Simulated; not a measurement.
# YBe13: a trial structure relaxed

Aim: relax YBe13 from this start, structure listed in a database for this formula (Fm-3c, No. 226), and see where it ends.

Computed with an electronic-structure code (DFT PBE, scalar-relativistic, plane waves, PAW, unless a step's input says otherwise).

## (1) The structure to begin with

Symmetry: Fm-3c, No. 226, cubic system. The conventional cell has a = 10.209 Å, b = 10.209 Å, c = 10.209 Å, α = 90.00°, β = 90.00°, γ = 90.00°. Around Y (site symmetry 432) lie 24 Be at 3.00 Å. Around Be (site symmetry m-3) lie 12 Be at 2.14 Å. Around Be (site symmetry m) lie 10 Be at 2.14 to 2.32 Å.

As a file:

```
CELL_PARAMETERS angstrom
0.00000 5.10454 5.10454
5.10454 0.00000 5.10454
5.10454 5.10454 0.00000
ATOMIC_POSITIONS crystal
Y 0.25000 0.25000 0.25000
Y 0.75000 0.75000 0.75000
Be 0.50000 0.50000 0.50000
Be 0.00000 0.00000 0.00000
Be 0.78971 0.56259 0.21029
Be 0.21029 0.43741 0.78971
Be 0.56259 0.78971 0.43741
Be 0.43741 0.21029 0.56259
Be 0.28971 0.93741 0.71029
Be 0.71029 0.06259 0.28971
Be 0.93741 0.28971 0.06259
Be 0.06259 0.71029 0.93741
Be 0.21029 0.78971 0.56259
Be 0.78971 0.21029 0.43741
Be 0.43741 0.56259 0.78971
Be 0.56259 0.43741 0.21029
Be 0.71029 0.28971 0.93741
Be 0.28971 0.71029 0.06259
Be 0.06259 0.93741 0.28971
Be 0.93741 0.06259 0.71029
Be 0.56259 0.21029 0.78971
Be 0.43741 0.78971 0.21029
Be 0.78971 0.43741 0.56259
Be 0.21029 0.56259 0.43741
Be 0.93741 0.71029 0.28971
Be 0.06259 0.28971 0.71029
Be 0.28971 0.06259 0.93741
Be 0.71029 0.93741 0.06259
```

## (2) Quick check of gap, pressure and forces

The input, input.yaml:

```yaml
crystal:
  lattice:
    - [0.0, 5.10453791, 5.10453791]
    - [5.10453791, 0.0, 5.10453791]
    - [5.10453791, 5.10453791, 0.0]
  atoms:
    - { symbol: "Y", position: [0.25, 0.25, 0.25] }
    - { symbol: "Y", position: [0.75, 0.75, 0.75] }
    - { symbol: Be, position: [0.5, 0.5, 0.5] }
    - { symbol: Be, position: [0.0, 0.0, 0.0] }
    - { symbol: Be, position: [0.78971148, 0.56258985, 0.21028852] }
    - { symbol: Be, position: [0.21028852, 0.43741015, 0.78971148] }
    - { symbol: Be, position: [0.56258985, 0.78971148, 0.43741015] }
    - { symbol: Be, position: [0.43741015, 0.21028852, 0.56258985] }
    - { symbol: Be, position: [0.28971148, 0.93741015, 0.71028852] }
    - { symbol: Be, position: [0.71028852, 0.06258985, 0.28971148] }
    - { symbol: Be, position: [0.93741015, 0.28971148, 0.06258985] }
    - { symbol: Be, position: [0.06258985, 0.71028852, 0.93741015] }
    - { symbol: Be, position: [0.21028852, 0.78971148, 0.56258985] }
    - { symbol: Be, position: [0.78971148, 0.21028852, 0.43741015] }
    - { symbol: Be, position: [0.43741015, 0.56258985, 0.78971148] }
    - { symbol: Be, position: [0.56258985, 0.43741015, 0.21028852] }
    - { symbol: Be, position: [0.71028852, 0.28971148, 0.93741015] }
    - { symbol: Be, position: [0.28971148, 0.71028852, 0.06258985] }
    - { symbol: Be, position: [0.06258985, 0.93741015, 0.28971148] }
    - { symbol: Be, position: [0.93741015, 0.06258985, 0.71028852] }
    - { symbol: Be, position: [0.56258985, 0.21028852, 0.78971148] }
    - { symbol: Be, position: [0.43741015, 0.78971148, 0.21028852] }
    - { symbol: Be, position: [0.78971148, 0.43741015, 0.56258985] }
    - { symbol: Be, position: [0.21028852, 0.56258985, 0.43741015] }
    - { symbol: Be, position: [0.93741015, 0.71028852, 0.28971148] }
    - { symbol: Be, position: [0.06258985, 0.28971148, 0.71028852] }
    - { symbol: Be, position: [0.28971148, 0.06258985, 0.93741015] }
    - { symbol: Be, position: [0.71028852, 0.93741015, 0.06258985] }
basis:
  ecutwfc: 420
kpoints:
  mp_grid: { grid: [4, 4, 4] }
hamiltonian:
  xc: pbe
scf:
  occupations: { method: gaussian, width: 0.1 }
  lower_state_search: "off"
output:
  forces: true
  stress: true
  eigenvalues: true
```

The run is started by

```bash
dft run input.yaml --threads 1 --pin off --max-ram 2560MiB --backend cpu --events-out ev --progress --plain --runs-dir out
```

Standard output, shortened:

```text
[...]
SCF converged after 6 iterations
Free energy (F): -10114.475034 eV
[...]
E sigma→0 (E₀):  -10114.458843 eV
Entropy (-TS):   -0.032382 eV (-1.156 meV/atom)
Fermi energy:    7.981069 eV
[...]
--- Forces (eV/Å), atoms counted from 1 ---
  atom   1  Y      0.00000000     0.00000000    -0.00000000
  atom   2  Y      0.00000000     0.00000000     0.00000000
  atom   3  Be    -0.00000000     0.00000000    -0.00000000
  atom   4  Be    -0.00000000     0.00000000     0.00000000
  atom   5  Be    -0.01840671     0.00000000     0.02813888
  atom   6  Be     0.01840671    -0.00000000    -0.02813888
  atom   7  Be     0.01840671    -0.00000000     0.02813888
  atom   8  Be    -0.01840671     0.00000000    -0.02813888
[...]
--- Stress (GPa, compression-positive) ---
       -0.887812      -0.000000      -0.000000
       -0.000000      -0.887812      -0.000000
       -0.000000      -0.000000      -0.887812
  P = ⅓ Tr σ = -0.8878 GPa (-8.878 kbar)
--- Band table (eV; the first three rows and the last of 8) ---
[...]
```

Wall time 8.5 s (1 thread of Arm Neoverse V2, shared host); peak memory 0.52 GiB.

From the probe: pressure -0.9 GPa, largest force 0.03 eV/Å, gap on this mesh none (metal). By this gap the next run takes a mesh of 6×6×6.

(Continued in part 2 of 2.)
